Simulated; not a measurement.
**HfTeSe under changes of volume**

One of the cells (29.480 Å³/atom); the others are scaled copies at fixed shape and fractional positions:

```
Hf Te Se
1.0
     3.88401    0.00000    0.00000
    -1.94201    3.36365    0.00000
     0.00000    0.00000    6.76958
Hf Te Se
1 1 1
Direct
  0.00000 0.00000 0.98177
  0.66667 0.33333 0.25072
  0.33333 0.66667 0.76752
```

The cell comes from a database or a generator and needn't be the stable form of this composition.

| Item | Value |
| --- | --- |
| Program | unnamed code |
| Functional | r2SCAN |
| Potentials or basis | built-in PAW |
| Cutoff | 500 eV (not typed: the program's choice for these potentials) |
| k mesh | 8 × 8 × 4 |
| Occupations | fermi-dirac, width 0.05 eV |
| Spin | no spin polarisation |

```tsv
volume (Å³/atom)	energy over the lowest point (meV/atom)	pressure (GPa)	largest force (eV/Å)
27.712	?	?	?
28.301	14.41	3.6	0.570
28.891	4.28	1.9	0.303
29.480	0.00	0.4	0.065
30.070	1.04	-1.0	0.172
30.660	6.92	-2.2	0.383
31.249	17.19	-3.4	0.579
```

**Question.** What does the run at 27.712 Å³/atom give?

**Answer.** Energy over the lowest point 30.93 meV/atom; pressure 5.4 GPa; largest force 0.861 eV/Å.

Worked out: A Birch-Murnaghan fit of order 3 (a polynomial in V^(-2/3)) to the other rows has its minimum at 29.65 Å³/atom with B0 = V·E''(V) = 71 GPa and B' = 3.7 at fixed shape and positions, which overstates the stiffness. It gives 30.95 meV/atom at 27.712 Å³/atom, against the run's 30.93, and -dE/dV = 5.4 GPa, against 5.4.

Energies are extrapolated to zero smearing.

Caveats: the PAW data sets come from PBE, with cores solved anew for the run's functional, which leaves a small shift of forces and pressure.

Time and hardware: 7 timed runs behind this (r2SCAN single point; inputs of 3 atoms) needed 19 to 26 s of wall time each (median 22 s), on 2 threads of Intel Xeon at 2.5 GHz (Skylake/Cascade Lake). Launch command: `dft run input.yaml --threads 2 --pin off --max-ram 5632MiB --backend cpu --events-out ev --progress --plain --runs-dir out`. The hosts were shared, and the program was a development build.
